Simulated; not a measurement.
**SnPt3: stress in a strained cell**

Aim: deform SnPt3 (equal xx and yy strain of +2 %) and compute stress, forces and field gradients with LAPW, PAW and all-electron datasets made for the crystal.

Program: an electronic-structure code. Level of theory: DFT LDA, scalar-relativistic. These are calculated values, not measurements.

### Step 1. Starting point

It takes space group Pm-3m (No. 221, cubic). The conventional cell has a = 4.000 Å, b = 4.000 Å, c = 4.000 Å, α = 90.00°, β = 90.00°, γ = 90.00°. Sn (site symmetry m-3m) is surrounded by 12 Pt at 2.83 Å. Pt (site symmetry 4/mmm) is surrounded by 4 Sn at 2.83 Å and 8 Pt at 2.83 Å.

Coordinates:

```cif
data_structure
_symmetry_space_group_name_H-M 'Pm-3m'
_symmetry_Int_Tables_number 221
_cell_length_a 4.0000
_cell_length_b 4.0000
_cell_length_c 4.0000
_cell_angle_alpha 90.000
_cell_angle_beta 90.000
_cell_angle_gamma 90.000
_cell_volume 64.00
loop_
_atom_site_label
_atom_site_type_symbol
_atom_site_symmetry_multiplicity
_atom_site_Wyckoff_symbol
_atom_site_fract_x
_atom_site_fract_y
_atom_site_fract_z
_atom_site_occupancy
Sn1 Sn 1 a 0.00000 0.00000 0.00000 1
Pt1 Pt 3 c 0.00000 0.50000 0.50000 1
```

The file gives the conventional cell by its symmetry; the runs use the cell typed in the input.

Atoms are numbered in the order of the input: Sn1, Pt2, Pt3, Pt4.

### Step 2. The deformed structure

Space group Pm-3m before, P4/mmm after.

### Step 3. LAPW, all electrons

input.yaml reads:

```yaml
crystal:
  lattice:
    - [4.08, 0.0, 0.0]
    - [0.0, 4.08, 0.0]
    - [0.0, 0.0, 4.0]
  atoms:
    - { symbol: Sn, position: [0.0, 0.0, 0.0] }
    - { symbol: Pt, position: [0.0, 0.5, 0.5] }
    - { symbol: Pt, position: [0.5, 0.0, 0.5] }
    - { symbol: Pt, position: [0.5, 0.5, 0.0] }
kpoints:
  mp_grid: { grid: [8, 8, 8] }
  band_path:
    path:
      - [0.0, 0.0, 0.0]
      - [0.0, 0.5, 0.0]
      - [0.5, 0.5, 0.0]
      - [0.0, 0.0, 0.0]
      - [0.0, 0.0, 0.5]
      - [0.0, 0.5, 0.5]
      - [0.5, 0.5, 0.5]
      - [0.0, 0.0, 0.5]
      - [0.0, 0.5, 0.0]
    npoints: 5
scf:
  occupations: { method: fermi_dirac, width: 0.05 }
hamiltonian:
  xc: lda
  pseudopotentials: { kind: all_electron, lapw: { basis_error: 0.0005 } }
output:
  forces: true
  stress: true
  eigenvalues: true
```

The run is started by

```bash
$ dft run input.yaml --threads 1 --pin off --max-ram 4096MiB --backend cpu --events-out ev --progress --plain --runs-dir out
```

Standard output, cut to the lines that bear on the results:

```text
LAPW: plane waves up to 8.430 Å⁻¹, error target 5.0e-4 eV per atom; small_component_spin mean_spin; Sn in spheres of 1.428 Å, 22 of its electrons in bands, Dirac shells []; Pt in spheres of 1.428 Å, 42 of its electrons in bands, Dirac shells []
[...]
Pseudopotentials: kind: all_electron
Pseudopotential: Sn, LAPW, valence charge 22, Koelling and Harmon's equation, gaussian nucleus
Pseudopotential: Pt, LAPW, valence charge 42, Koelling and Harmon's equation, gaussian nucleus
Functional definition: SPW92
[...]
Crystal: 4 atoms, lattice volume = 66.586 Å³
Basis set: ecut = 270.75472076705006 eV, 683 PW (Γ), exchange–correlation at level 2
Bands: 89, of which v1, the nominal top of the filled ones, is band 74 counted from 1 (73 counted from 0)
Symmetry: 16 space group operations
Space group: P4/mmm (ITA 123), of the structure as read, at distance tolerance 4.1e-5 Å
k-points: 75 of 512
[...]
SCF iter   1: F=—  HF=-1669985.779185 eV  |F-HF|=—  |Δ(HF+E_count)|=         —  Δρ=2.31e-2  dr2=1.85e-1  ethr=1.24e-4  ⟨swp⟩=2.9  Hψ=42342  notcnv=0
[...]
the basis was enlarged: its passes take 1.3 MiB over the memory plan, 1 of 1 planned eigensolver slots
[...]
SCF iter  10: F=-1669984.783874 eV  HF=-1669984.783874 eV  |F-HF|=1.40e-9  |Δ(HF+E_count)|=   1.08e-7  Δρ=5.07e-6  dr2=1.46e-8  ethr=1.82e-10  ⟨swp⟩=2.0  Hψ=19525  notcnv=0
[...]
NSCF: frozen V_eff on 41 k-points
SCF converged after 10 iterations
Free energy (F): -1669984.783874 eV
[...]
E sigma→0 (E₀):  -1669984.778566 eV
Entropy (-TS):   -0.010615 eV (-2.654 meV/atom)
Fermi energy:    25.196166 eV
[...]
--- Forces (eV/Å), atoms counted from 1 ---
  atom   1  Sn    -0.00000000     0.00000000     0.00000000
  atom   2  Pt    -0.00000000     0.00000000     0.00000000
  atom   3  Pt    -0.00000000     0.00000000     0.00000000
  atom   4  Pt    -0.00000000     0.00000000     0.00000000
[...]
--- Stress (GPa, compression-positive) ---
      -12.155436       0.000000       0.000000
        0.000000     -12.155436       0.000000
        0.000000       0.000000     -10.355669
  P = ⅓ Tr σ = -11.5555 GPa (-115.555 kbar)
--- Band table (eV; the first three rows and the last of 75) ---
[...]
```

It took 3.2 min on 1 thread of Arm Neoverse V2, shared host; peak memory 1.2 GiB.

In short: pressure -11.56 GPa; no gap.

### Step 4. PAW with frozen cores

input.yaml reads:

```yaml
crystal:
  lattice:
    - [4.08, 0.0, 0.0]
    - [0.0, 4.08, 0.0]
    - [0.0, 0.0, 4.0]
  atoms:
    - { symbol: Sn, position: [0.0, 0.0, 0.0] }
    - { symbol: Pt, position: [0.0, 0.5, 0.5] }
    - { symbol: Pt, position: [0.5, 0.0, 0.5] }
    - { symbol: Pt, position: [0.5, 0.5, 0.0] }
kpoints:
  mp_grid: { grid: [8, 8, 8] }
scf:
  occupations: { method: fermi_dirac, width: 0.05 }
hamiltonian:
  xc: lda
  pseudopotentials: { kind: paw }
output:
  forces: true
  stress: true
  eigenvalues: true
  efg: { contact_densities: true }
```

The run is started by

```bash
$ dft run input.yaml --threads 1 --pin off --max-ram 4096MiB --backend cpu --events-out ev --progress --plain --runs-dir out
```

Standard output, cut to the lines that bear on the results:

```text
Sn, Pt: output.efg is read without spin–orbit coupling, which moves field gradients at and beside such atoms by some per cent and up to a factor of two; PAW files take it under magnetization.noncollinear and magnetization.spin_orbit
[...]
Pseudopotentials: kind: paw
Pseudopotential: Sn, paw, valence charge 14, recommended cutoff 420 eV (normal)
Pseudopotential: Pt, paw, valence charge 18, recommended cutoff 420 eV (normal)
[... 1 set-up line as earlier in the session ...]
[...]
Crystal: 4 atoms, lattice volume = 66.586 Å³
Basis set: ecut = 420 eV, 1341 PW (Γ)
Bands: 41, of which v1, the nominal top of the filled ones, is band 34 counted from 1 (33 counted from 0)
[... 2 set-up lines as earlier in the session ...]
k-points: 75 of 512
[...]
--- Stress (GPa, compression-positive) ---
      -12.154209       0.000000       0.000000
        0.000000     -12.154209       0.000000
        0.000000       0.000000     -10.354787
  P = ⅓ Tr σ = -11.5544 GPa (-115.544 kbar)
--- PAW observables at the nuclei: V_zz in 10²¹ V/m², potentials from the cell's mean, atoms counted from 1 ---
  atom   1  Sn V_zz =    -0.780309   η = 0.0000   by run symmetry: allowed
            electrostatic potential = -8185.591737 V   contact ρ = 1231408.185839 e/Å³
  atom   2  Pt V_zz =   -14.383787   η = 0.1064   by run symmetry: allowed
            electrostatic potential = -16126.075037 V   contact ρ = 12038481.688424 e/Å³
  atom   3  Pt V_zz =   -14.383787   η = 0.1064   by run symmetry: allowed
            electrostatic potential = -16126.075037 V   contact ρ = 12038481.688424 e/Å³
  atom   4  Pt V_zz =   -15.247804   η = 0.0000   by run symmetry: allowed
            electrostatic potential = -16126.105676 V   contact ρ = 12038478.368022 e/Å³
--- Band table (eV; the first three rows and the last of 75) ---
[...]
```

Wall time 11 s (1 thread of Arm Neoverse V2, shared host); peak memory 0.47 GiB.

Result: pressure -11.55 GPa; no gap; Vzz Sn1 -0.78 (η = 0.00), Pt2 -14.38 (η = 0.11), Pt4 -15.25 (η = 0.00) (10²¹ V/m²).

### Step 5. All-electron PAW on datasets made for the crystal

Changes to input.yaml since step 4:

```diff
@@ -16,3 +16,3 @@
   xc: lda
-  pseudopotentials: { kind: paw }
+  pseudopotentials: { kind: all_electron, datasets: crystal }
 output:
```

The run is started by

```bash
$ dft run input.yaml --threads 1 --pin off --max-ram 4096MiB --backend cpu --events-out ev --progress --plain --runs-dir out
```

Standard output, cut to the lines that bear on the results:

```text
[...]
band count auto-derived: 28 (N_el = 44.0; filled up to band 22; 27 by the electrons, moments and atoms)
Sn, Pt: output.efg is read without spin–orbit coupling, which moves field gradients at and beside such atoms by some per cent and up to a factor of two; PAW files take it under magnetization.noncollinear and magnetization.spin_orbit
[...]
[... 1 set-up line as earlier in the session ...]
Pseudopotential: Sn, paw, valence charge 14, recommended cutoff 260 eV (normal), Koelling and Harmon's equation, gaussian nucleus
Pseudopotential: Pt, paw, valence charge 18, recommended cutoff 260 eV (normal), Koelling and Harmon's equation, gaussian nucleus
[... 1 set-up line as earlier in the session ...]
[...]
Crystal: 4 atoms, lattice volume = 66.586 Å³
Basis set: ecut = 260 eV, 619 PW (Γ)
Bands: 28, of which v1, the nominal top of the filled ones, is band 22 counted from 1 (21 counted from 0)
[...]
        0.000000     -12.151338       0.000000
        0.000000       0.000000     -10.351619
  P = ⅓ Tr σ = -11.5514 GPa (-115.514 kbar)
  It holds what live shells' own plane waves past their cutoff add
--- PAW observables at the nuclei: V_zz in 10²¹ V/m², potentials from the cell's mean, atoms counted from 1 ---
  atom   1  Sn V_zz =    -0.775626   η = 0.0000   by run symmetry: allowed
            electrostatic potential = -8181.514760 V   contact ρ = 1231290.593740 e/Å³
  atom   2  Pt V_zz =   -14.745102   η = 0.1079   by run symmetry: allowed
            electrostatic potential = -16119.615658 V   contact ρ = 12031121.033314 e/Å³
  atom   3  Pt V_zz =   -14.745102   η = 0.1079   by run symmetry: allowed
            electrostatic potential = -16119.615657 V   contact ρ = 12031121.033298 e/Å³
  atom   4  Pt V_zz =   -15.637694   η = 0.0000   by run symmetry: allowed
            electrostatic potential = -16119.647493 V   contact ρ = 12031117.725986 e/Å³
--- Band table (eV; the first three rows and the last of 75) ---
[... band rows left out ...]
[...]
```

Run time: 25 s. Hardware: 1 thread of Arm Neoverse V2, shared host; peak memory 0.82 GiB.

Result: pressure -11.55 GPa; no gap; Vzz Sn1 -0.78 (η = 0.00), Pt2 -14.75 (η = 0.11), Pt4 -15.64 (η = 0.00) (10²¹ V/m²).

### Step 6. Stress and forces compared

Stress (GPa, compression positive):

```tsv
method	xx	yy	zz	yz	xz	xy
LAPW	-12.16	-12.16	-10.36	0.00	0.00	0.00
PAW	-12.15	-12.15	-10.35	0.00	0.00	0.00
crystal datasets	-12.15	-12.15	-10.35	0.00	0.00	0.00
```

| method | pressure (GPa) | Vzz Sn1 (10²¹ V/m²) | Vzz Pt2 (10²¹ V/m²) | Vzz Pt4 (10²¹ V/m²) | SCF cycles, all passes |
| --- | --- | --- | --- | --- | --- |
| LAPW | -11.56 | – | – | – | 10 |
| PAW | -11.55 | -0.78 | -14.38 | -15.25 | 6 |
| crystal datasets | -11.55 | -0.78 | -14.75 | -15.64 | 10 |

### Step 7. Outcome

| quantity | value |
| --- | --- |
| pressure | LAPW -11.56, PAW -11.55, crystal datasets -11.55 GPa |
| largest shear or deviatoric stress (LAPW) | 1.20 GPa |

**Reading.** The largest part of the stress beyond the pressure is 1.20 GPa in size, in the zz component; the atoms are carried along and not relaxed. No run of the undeformed cell stands beside it, so the pressure holds what the given cell had before the change. PAW: stress within 0.01 GPa of LAPW. Crystal datasets: stress within 0.01 GPa of LAPW. Spin-orbit coupling is left out, though the cell holds Pt; in elements this heavy it can shift bands and gaps by tenths of an eV.
